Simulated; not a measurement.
# LuSbO4: what a guessed cell relaxes into, part 3 of 3

The task: take a trial cell of LuSbO4 to zero force and stress.

DFT PBE, scalar-relativistic, plane waves, PAW. Earlier steps stand in the parts before.

## (4) Relaxation on the finer mesh

The end of the coarse run is made exact in the group found at a tolerance of 0.06 Å and reduced to its primitive cell.

File input.yaml:

```yaml
crystal:
  lattice:
    - [0.0, 3.326570657, 3.326570657]
    - [3.326570657, 0.0, 3.326570657]
    - [3.326570657, 3.326570657, 0.0]
  atoms:
    - { symbol: Lu, position: [0.0, 0.0, 0.0] }
    - { symbol: Sb, position: [0.25, 0.25, 0.25] }
    - { symbol: O, position: [0.6272456824, 0.6272456824, 0.1182629527] }
    - { symbol: O, position: [0.6272456824, 0.1182629527, 0.6272456824] }
    - { symbol: O, position: [0.1182629527, 0.6272456824, 0.6272456824] }
    - { symbol: O, position: [0.6272456824, 0.6272456824, 0.6272456824] }
basis:
  ecutwfc: 420
kpoints:
  mp_grid: { grid: [10, 10, 10] }
hamiltonian:
  xc: pbe
scf:
  occupations: { method: gaussian, width: 0.1 }
output:
  forces: true
  stress: true
  eigenvalues: true
relax:
  adjacent_minimum: "off"
  f_tol: 0.01
  max_steps: 80
  cell: { stress_tol: 0.05 }
```

Started as:

```sh
$ dft run input.yaml --threads 1 --pin off --max-ram 2048MiB --backend cpu --events-out ev --progress --plain --runs-dir out
```

Log:

```text
Warning: RAYON_NUM_THREADS=1 ignored (pool sized by the plan → 1); use --threads N
Engine: dft, x86_64-unknown-linux-gnu
Pseudopotentials: kind: paw
Pseudopotential: Lu, paw, valence charge 25, recommended cutoff 420 eV (normal), Lu.paw
Pseudopotential: Sb, paw, valence charge 15, recommended cutoff 420 eV (normal), Sb.paw
Pseudopotential: O, paw, valence charge 6, recommended cutoff 420 eV (normal), O.paw
Functional definition: PBE
  parameter kappa = 0.804
  parameter beta = 0.06672455060314922
  exchange = pbe_x(kappa = kappa, mu = beta*pi^2/3)
  correlation = pbe_c(beta = beta)
Crystal: 6 atoms, lattice volume = 73.624 Å³
Basis set: ecut = 420 eV, 1459 PW (Γ), exchange–correlation on 64×64×64 points (8 copies of the dense FFT grid, shifted against one another)
Bands: 39, of which v1, the nominal top of the filled ones, is band 32 counted from 1 (31 counted from 0)
Symmetry: 24 space group operations
Space group: F-43m (ITA 216), of the structure as read, at distance tolerance 4.2e-5 Å
k-points: 47 of 1000 (time reversal used)
Non-local potential: Lu, projectors of the file, l = 0: 3, l = 1: 2, l = 2: 2, l = 3: 3
Non-local potential: Sb, projectors of the file, l = 0: 2, l = 1: 2, l = 2: 2, l = 3: 2
Non-local potential: O, projectors of the file, l = 0: 2, l = 1: 2, l = 2: 1
PAW form: soft (Blöchl's): semilocal exchange-correlation on the pseudo side does not see the compensation charge
PAW one-centre angular grid: Lu, 590 points (default); XC on 64 Gauss nodes
PAW one-centre angular grid: Sb, 590 points (default); XC on 64 Gauss nodes
PAW one-centre angular grid: O, 110 points (default); XC on 64 Gauss nodes
Initial density: superposition of atomic densities (neutral atoms: chi_scale 0, normalization atom), corrected by the library's trained network
Initial wavefunctions: pseudopotential atomic-orbital guess
Functional: x = pbe(κ = 0.804, μ = 0.2195149727645171), c = pbe(β = 0.06672455060314922)
SCF iter   1: F=—  HF=-23475.501353 eV  |F-HF|=—  |Δ(HF+E_count)|=         —  Δρ=2.61e-2  dr2=7.29e-1  ethr=1.77e-3  ⟨swp⟩=6.3  Hψ=8032  notcnv=0
preconditioner: auto → Kerker (q_TF=auto, 2.665 Å⁻¹)  [metal: Δε(μ)=0.011 eV  Ē_g=14.675 eV  σ=0.100 eV  W_gap=0.06  n_scr=14 (ndim 8)  ℏωp=34.1 eV  f_vac=0.000  D(μ)=5.42/eV (n_scr^D=58)]
SCF iter   2: F=—  HF=-23475.440089 eV  |F-HF|=—  |Δ(HF+E_count)|=   6.13e-2  Δρ=1.01e-2  dr2=1.72e-1  ethr=1.14e-3  ⟨swp⟩=2.2  Hψ=3246  notcnv=0  defer=3
SCF iter   3: F=—  HF=-23475.419673 eV  |F-HF|=—  |Δ(HF+E_count)|=   2.04e-2  Δρ=2.98e-3  dr2=1.01e-2  ethr=2.69e-4  ⟨swp⟩=1.5  Hψ=2081  notcnv=0  defer=5
SCF iter   4: F=—  HF=-23475.420903 eV  |F-HF|=—  |Δ(HF+E_count)|=   1.23e-3  Δρ=1.53e-3  dr2=1.26e-3  ethr=1.57e-5  ⟨swp⟩=2.5  Hψ=3566  notcnv=0  defer=7
SCF iter   5: F=—  HF=-23475.417948 eV  |F-HF|=—  |Δ(HF+E_count)|=   2.96e-3  Δρ=5.54e-4  dr2=2.00e-4  ethr=1.97e-6  ⟨swp⟩=3.0  Hψ=4372  notcnv=0  defer=40
SCF iter   6: F=—  HF=-23475.417967 eV  |F-HF|=—  |Δ(HF+E_count)|=   1.96e-5  Δρ=9.86e-5  dr2=7.57e-6  ethr=3.13e-7  ⟨swp⟩=2.0  Hψ=2704  notcnv=0  defer=40
SCF iter   7: F=—  HF=-23475.417988 eV  |F-HF|=—  |Δ(HF+E_count)|=   2.10e-5  Δρ=2.70e-5  dr2=3.93e-7  ethr=1.18e-8  ⟨swp⟩=2.8  Hψ=3892  notcnv=0  defer=40
SCF iter   8: F=—  HF=-23475.417988 eV  |F-HF|=—  |Δ(HF+E_count)|=   2.51e-7  Δρ=1.12e-5  dr2=1.20e-7  ethr=1.56e-10  ⟨swp⟩=12.6  Hψ=11719  notcnv=0
SCF iter   9: F=-23475.417988 eV  HF=-23475.417988 eV  |F-HF|=3.29e-8  |Δ(HF+E_count)|=   4.50e-8  Δρ=5.51e-6  dr2=3.72e-8  ethr=1.56e-10  ⟨swp⟩=6.0  Hψ=8507  notcnv=0
SCF 1 converged in 9 iterations: F = -23475.417988 eV  dr2 = 3.72e-8
relax step   1: F+E_penalty+E_count = -23475.41798835 eV  Δ(F+E_penalty+E_count) = +0.000e0 eV  max|allowed force component| = 2.809e-2 eV/Å  Δτ_max = 0.0000 Å  P = +0.442 GPa  Ω = 73.624 Å³  (9 SCF iters, dr2 threshold 1.00e-7 eV, accepted)
Crystal: 6 atoms, lattice volume = 74.125 Å³
Initial density: handed on by an earlier stage of this run
Initial wavefunctions: those handed on with the density
iter 1 solved again at ethr=2.70e-6 eV; its pass at ethr=3.10e-3 eV (dr2=1.73e-3 eV) is discarded
SCF iter   1: F=—  HF=-23475.416522 eV  |F-HF|=—  |Δ(HF+E_count)|=         —  Δρ=1.05e-3  dr2=1.71e-3  ethr=2.70e-6  ⟨swp⟩=2.0  Hψ=8981  notcnv=0
preconditioner: auto → Kerker (q_TF=auto, 2.662 Å⁻¹)  [metal: Δε(μ)=0.015 eV  Ē_g=14.621 eV  σ=0.100 eV  W_gap=0.08  n_scr=14 (ndim 8)  ℏωp=34.0 eV  f_vac=0.000  D(μ)=4.49/eV (n_scr^D=58)]
SCF iter   2: F=—  HF=-23475.416312 eV  |F-HF|=—  |Δ(HF+E_count)|=   2.10e-4  Δρ=6.18e-4  dr2=6.49e-4  ethr=2.68e-6  ⟨swp⟩=1.0  Hψ=1833  notcnv=0
SCF iter   3: F=—  HF=-23475.416208 eV  |F-HF|=—  |Δ(HF+E_count)|=   1.03e-4  Δρ=2.49e-4  dr2=1.01e-4  ethr=1.01e-6  ⟨swp⟩=2.0  Hψ=2605  notcnv=0
SCF iter   4: F=—  HF=-23475.416162 eV  |F-HF|=—  |Δ(HF+E_count)|=   4.61e-5  Δρ=1.85e-4  dr2=2.08e-5  ethr=1.57e-7  ⟨swp⟩=3.0  Hψ=3632  notcnv=0
SCF iter   5: F=—  HF=-23475.416165 eV  |F-HF|=—  |Δ(HF+E_count)|=   2.70e-6  Δρ=4.94e-5  dr2=4.48e-6  ethr=3.25e-8  ⟨swp⟩=2.0  Hψ=2978  notcnv=0
SCF iter   6: F=-23475.416163 eV  HF=-23475.416163 eV  |F-HF|=7.33e-8  |Δ(HF+E_count)|=   1.58e-6  Δρ=1.37e-5  dr2=1.80e-7  ethr=7.65e-10  ⟨swp⟩=7.4  Hψ=12805  notcnv=0
SCF 2 converged in 6 iterations: F = -23475.416163 eV  dr2 = 1.80e-7
relax step   2: F+E_penalty+E_count = -23475.41616323 eV  Δ(F+E_penalty+E_count) = +1.825e-3 eV  max|allowed force component| = 3.315e-3 eV/Å  Δτ_max = 0.0039 Å  P = -0.364 GPa  Ω = 74.125 Å³  energy of the carried Pulay correction = -2.362e-3 eV  (6 SCF iters, dr2 threshold 4.90e-7 eV, accepted)
Crystal: 6 atoms, lattice volume = 73.924 Å³
iter 1 solved again at ethr=5.86e-7 eV; its pass at ethr=3.10e-3 eV (dr2=3.75e-4 eV) is discarded
SCF iter   1: F=—  HF=-23475.417389 eV  |F-HF|=—  |Δ(HF+E_count)|=         —  Δρ=4.60e-4  dr2=3.60e-4  ethr=5.86e-7  ⟨swp⟩=2.0  Hψ=8674  notcnv=0
preconditioner: auto → Kerker (q_TF=auto, 2.664 Å⁻¹)  [metal: Δε(μ)=0.018 eV  Ē_g=14.633 eV  σ=0.100 eV  W_gap=0.10  n_scr=14 (ndim 8)  ℏωp=34.0 eV  f_vac=0.000  D(μ)=4.52/eV (n_scr^D=58)]
SCF iter   2: F=—  HF=-23475.417353 eV  |F-HF|=—  |Δ(HF+E_count)|=   3.65e-5  Δρ=2.33e-4  dr2=1.11e-4  ethr=5.63e-7  ⟨swp⟩=1.0  Hψ=1833  notcnv=0
SCF iter   3: F=—  HF=-23475.417359 eV  |F-HF|=—  |Δ(HF+E_count)|=   6.69e-6  Δρ=1.03e-4  dr2=1.43e-5  ethr=1.74e-7  ⟨swp⟩=2.0  Hψ=2493  notcnv=0
SCF iter   4: F=—  HF=-23475.417348 eV  |F-HF|=—  |Δ(HF+E_count)|=   1.15e-5  Δρ=7.86e-5  dr2=2.90e-6  ethr=2.23e-8  ⟨swp⟩=3.0  Hψ=3678  notcnv=0
SCF iter   5: F=—  HF=-23475.417348 eV  |F-HF|=—  |Δ(HF+E_count)|=   1.12e-7  Δρ=1.76e-5  dr2=4.41e-7  ethr=4.54e-9  ⟨swp⟩=2.0  Hψ=3332  notcnv=0
SCF iter   6: F=-23475.417348 eV  HF=-23475.417348 eV  |F-HF|=1.41e-8  |Δ(HF+E_count)|=   1.68e-7  Δρ=5.30e-6  dr2=2.57e-8  ethr=5.16e-10  ⟨swp⟩=8.4  Hψ=10800  notcnv=0
SCF 3 converged in 6 iterations: F = -23475.417348 eV  dr2 = 2.57e-8
relax step   3: F+E_penalty+E_count = -23475.41734769 eV  Δ(F+E_penalty+E_count) = -1.184e-3 eV  max|allowed force component| = 3.133e-3 eV/Å  Δτ_max = 0.0002 Å  P = -0.031 GPa  Ω = 73.924 Å³  energy of the carried Pulay correction = -1.419e-3 eV  (6 SCF iters, dr2 threshold 3.30e-7 eV, accepted)
Initial wavefunctions: pseudopotential atomic-orbital guess (no wavefunctions were taken with the density)
iter 1 solved again at ethr=8.82e-8 eV; its pass at ethr=3.10e-3 eV (dr2=5.64e-5 eV) is discarded
SCF iter   1: F=—  HF=-23475.418615 eV  |F-HF|=—  |Δ(HF+E_count)|=         —  Δρ=3.47e-5  dr2=1.95e-7  ethr=8.82e-8  ⟨swp⟩=4.7  Hψ=15196  notcnv=0
preconditioner: auto → Kerker (q_TF=auto, 2.664 Å⁻¹)  [metal: Δε(μ)=0.016 eV  Ē_g=14.632 eV  σ=0.100 eV  W_gap=0.09  n_scr=14 (ndim 8)  ℏωp=34.0 eV  f_vac=0.000  D(μ)=4.50/eV (n_scr^D=58)]
SCF iter   2: F=—  HF=-23475.418638 eV  |F-HF|=—  |Δ(HF+E_count)|=   2.38e-5  Δρ=1.81e-5  dr2=5.94e-8  ethr=3.04e-10  ⟨swp⟩=3.1  Hψ=4597  notcnv=0
SCF iter   3: F=—  HF=-23475.418639 eV  |F-HF|=—  |Δ(HF+E_count)|=   6.37e-8  Δρ=5.48e-6  dr2=9.42e-9  ethr=9.28e-11  ⟨swp⟩=3.0  Hψ=3451  notcnv=0
SCF iter   4: F=—  HF=-23475.418639 eV  |F-HF|=—  |Δ(HF+E_count)|=   1.04e-8  Δρ=2.49e-6  dr2=5.17e-9  ethr=1.47e-11  ⟨swp⟩=3.0  Hψ=4020  notcnv=0
SCF iter   5: F=—  HF=-23475.418639 eV  |F-HF|=—  |Δ(HF+E_count)|=  9.09e-11  Δρ=1.27e-6  dr2=1.62e-9  ethr=8.08e-12  ⟨swp⟩=2.5  Hψ=2973  notcnv=0
SCF iter   6: F=—  HF=-23475.418639 eV  |F-HF|=—  |Δ(HF+E_count)|=  2.04e-10  Δρ=7.74e-7  dr2=5.63e-10  ethr=2.53e-12  ⟨swp⟩=2.2  Hψ=2645  notcnv=0
SCF iter   7: F=-23475.418639 eV  HF=-23475.418639 eV  |F-HF|=0.00e0  |Δ(HF+E_count)|=  1.06e-10  Δρ=1.35e-7  dr2=9.94e-12  ethr=1.00e-12  ⟨swp⟩=6.2  Hψ=11785  notcnv=0
SCF 4 converged in 7 iterations: F = -23475.418639 eV  dr2 = 9.94e-12
relax step   4: F+E_penalty+E_count = -23475.41863854 eV  Δ(F+E_penalty+E_count) = -1.291e-3 eV  max|allowed force component| = 3.165e-3 eV/Å  Δτ_max = 0.0000 Å  P = +0.001 GPa  Ω = 73.924 Å³  stress off target by 8.21e-4 GPa  SCF on the basis re-selected at this cell (its energy is not comparable with the rows above)  (7 SCF iters)
basis re-selected at this cell: Δ(F+E_penalty+E_count) = -1.291e-3 eV, ΔP = +0.032 GPa vs the last step (what re-selecting the basis moved, of the pressure what is left beyond the Pulay correction that the steps carried, after the strain that the cell walked since its last selection, with what the two solves' SCF thresholds leave and, on support functions, any second-order correction that the steps lacked; it is no measure of the basis error at this ecutwfc). This SCF's stress stands 8.21e-4 GPa from its target on what of the cell is left free (relax.cell.stress_tol is 5.00e-2 GPa) and its largest allowed force component is 3.17e-3 eV/Å (relax.f_tol is 1.00e-2 eV/Å): within both
SCF converged after 7 iterations
Free energy (F): -23475.418639 eV
Harris-Foulkes:  -23475.418639 eV  (|F-HF|=0.00e0)
Internal energy: -23475.396117 eV  (E = F + TS)
E sigma→0 (E₀):  -23475.407378 eV
Entropy (-TS):   -0.022522 eV (-3.754 meV/atom)
Fermi energy:    12.505089 eV
--- Per-component energies (eV) ---
  E_band       = -72.219686
  E_kinetic    = 1305.315848
  E_local      = -8724.090185  (includes V_loc(G=0)·N_el)
  E_nonlocal   = 1130.444624
  E_hartree    = 3606.346141
  E_xc         = -647.501618
  E_vxc        = -725.398331  (∫ρ·V_xc dr)
  E_paw        = -12572.479556  (= ΣΔE_a)
  E_vpaw       = -271.192985  (= ΣTr[D̂ρ^β])
  E_aug_tail   = 0.009004  (compensation charges beyond the density's cutoff)
  E_ewald      = -7573.440374
  E_smearing   = -0.022522  (= −TS)
  E_closure    = 0.000000  (closes the sum)
  Σ components = -23475.418639   (vs F -23475.418639, Δ=0.00e0)
--- Forces (eV/Å), atoms counted from 1 ---
  atom   1  Lu     0.00000000    -0.00000000     0.00000000
  atom   2  Sb    -0.00000000     0.00000000    -0.00000000
  atom   3  O     -0.00316521    -0.00316521     0.00316521
  atom   4  O     -0.00316521     0.00316521    -0.00316521
  atom   5  O      0.00316521    -0.00316521    -0.00316521
  atom   6  O      0.00316521     0.00316521     0.00316521
  max |Σ_I F_I| component: 2.09e-16 eV/Å
--- Stress (GPa, compression-positive) ---
        0.000821       0.000000       0.000000
        0.000000       0.000821       0.000000
        0.000000      -0.000000       0.000821
  P = ⅓ Tr σ = 0.0008 GPa (0.008 kbar)
--- Band table (eV; the first three rows and the last of 47) ---
  k-point 0: bands = ["-44.1110", "-17.3768", "-17.3768", "-17.3768", "-17.3221", "-17.3221", "-14.7486", "-14.7486", "-14.7486", "-6.8611", "-3.9867", "-3.9867", "-3.9867", "3.4991", "6.7331", "6.7924", "6.7924", "6.7924", "7.1554", "7.1554", "7.1554", "7.2337", "7.2641", "7.2641", "7.2641", "8.1681", "8.1681", "12.0076", "12.0076", "12.0076", "12.2117", "12.2117", "12.2117", "13.3453", "13.3453", "13.3453", "17.7551", "17.7551", "19.0004"]
  k-point 1: bands = ["-44.1110", "-17.3762", "-17.3762", "-17.3749", "-17.3222", "-17.3222", "-14.7561", "-14.7497", "-14.7497", "-6.8067", "-4.0563", "-3.9901", "-3.9901", "3.3872", "6.6777", "6.8172", "6.8172", "7.0702", "7.1552", "7.1552", "7.1557", "7.2150", "7.2612", "7.2612", "7.4305", "8.2261", "8.2261", "11.8353", "11.8353", "12.0089", "12.0105", "12.3156", "12.3156", "13.1321", "13.3408", "13.3408", "17.6860", "17.6860", "18.7240"]
  k-point 2: bands = ["-44.1109", "-17.3747", "-17.3747", "-17.3697", "-17.3224", "-17.3224", "-14.7755", "-14.7526", "-14.7526", "-6.6514", "-4.2504", "-3.9993", "-3.9993", "3.1605", "6.8084", "6.8776", "6.8776", "7.1531", "7.1531", "7.1565", "7.1892", "7.2371", "7.2756", "7.2756", "8.0512", "8.3815", "8.3815", "11.4228", "11.4228", "11.6145", "12.0176", "12.5363", "12.5363", "12.6293", "13.3400", "13.3400", "17.5035", "17.5035", "18.5237"]
  k-point 46: bands = ["-44.1105", "-17.3667", "-17.3651", "-17.3534", "-17.3251", "-17.3221", "-14.8101", "-14.7891", "-14.7793", "-5.5690", "-5.3482", "-4.1007", "-4.0657", "2.6052", "6.7633", "7.0481", "7.1297", "7.1373", "7.1393", "7.1417", "7.1702", "7.1806", "7.7715", "8.3556", "9.4259", "9.4502", "9.5709", "9.7273", "10.4428", "10.8702", "11.1396", "12.3823", "12.4866", "12.5130", "13.8225", "14.3666", "16.3604", "17.0375", "17.2085"]
--- Relaxed structure (3 steps of the walk, 3 accepted, 1 SCFs on fresh bases) ---
  F+E_penalty+E_count = -23475.41863854 eV   max|allowed force component| = 3.165e-3 eV/Å   (the final SCF, on the basis selected at the relaxed cell)
  cell:  # Å, volume = 73.9244 Å³
    - [-2.7132856075169017e-33, 3.3310868466079184, 3.3310868466079184]
    - [3.3310868466079184, -5.7577703971720177e-33, 3.3310868466079184]
    - [3.3310868466079184, 3.3310868466079184, -8.878685767320566e-33]
  atoms:
    - { symbol: Lu, position: [-8.11982036137357e-18, -8.18228872228326e-18, -8.049203953388703e-18] }
    - { symbol: Sb, position: [0.25, 0.25, 0.25] }
    - { symbol: O, position: [0.6275618311261734, 0.6275618311261734, 0.11731450662147969] }
    - { symbol: O, position: [0.6275618311261734, 0.11731450662147969, 0.6275618311261734] }
    - { symbol: O, position: [0.11731450662147969, 0.6275618311261734, 0.6275618311261734] }
    - { symbol: O, position: [0.6275618311261734, 0.6275618311261734, 0.6275618311261734] }
```

Wall time 58 s (1 thread of Intel Xeon Platinum 8259CL at 2.50GHz (Skylake/Cascade Lake), shared host); peak memory 0.47 GiB.

The steps of the relaxation:

| step | E - E(step 1) (eV/cell) | largest force component (eV/Å) | pressure (GPa) | volume (Å³) |
| --- | --- | --- | --- | --- |
| 1 | 0.0000 | 0.0281 | 0.44 | 73.62 |
| 2 | 0.0018 | 0.0033 | -0.36 | 74.12 |
| 3 | 0.0006 | 0.0031 | -0.03 | 73.92 |
| 4 | -0.0007 | 0.0032 | 0.00 | 73.92 |

Step 1 is the start. Step 4 repeats the geometry before it on a plane-wave basis chosen anew for that cell, so its energy need not be comparable with the rows above. The walk judges its steps with a correction for the finite basis (Pulay term) that this column leaves out, so accepted steps can climb here and lower ones be refused.

Lengths and angles in the start's conventional setting:

|  | before | after | change |
| --- | --- | --- | --- |
| a (Å) | 6.653 | 6.662 | +0.1 % |
| b (Å) | 6.653 | 6.662 | +0.1 % |
| c (Å) | 6.653 | 6.662 | +0.1 % |
| volume (Å³/atom) | 12.27 | 12.32 | +0.4 % |
| shortest distance (Å) | 2.310 | 2.307 | -0.1 % |
| space group (0.01 Å) | F-43m | F-43m | same |

The run keeps the 24 symmetry operations of the start, so it could not have lowered the symmetry.

## (5) Results

This closing draws on all 3 parts. Changes of volume or cell count from the first structure of part 1.

```
                                                              quantity                                                                      value
                                symmetry at the end (tolerance 0.05 Å)                                                space group F-43m (No. 216)
                                                     conventional cell  a = 6.662 Å, b = 6.662 Å, c = 6.662 Å, α = 90.00°, β = 90.00°, γ = 90.00°
                                                                volume                                                              12.32 Å³/atom
energy over the elements (uncorrected; H, N, O, F and Cl as molecules)                                                              +0.23 eV/atom
                                                       gap on the mesh                                                               none (metal)
```

**Reading.** The space group F-43m (No. 216) is kept, and the volume per atom shrinks by 8.1 % from the first guess. With a positive formation energy it can't be a ground state. No finished test with a distortion of lower symmetry is shown, so the end may be a saddle point. Spin-orbit coupling is left out for Lu, Sb.
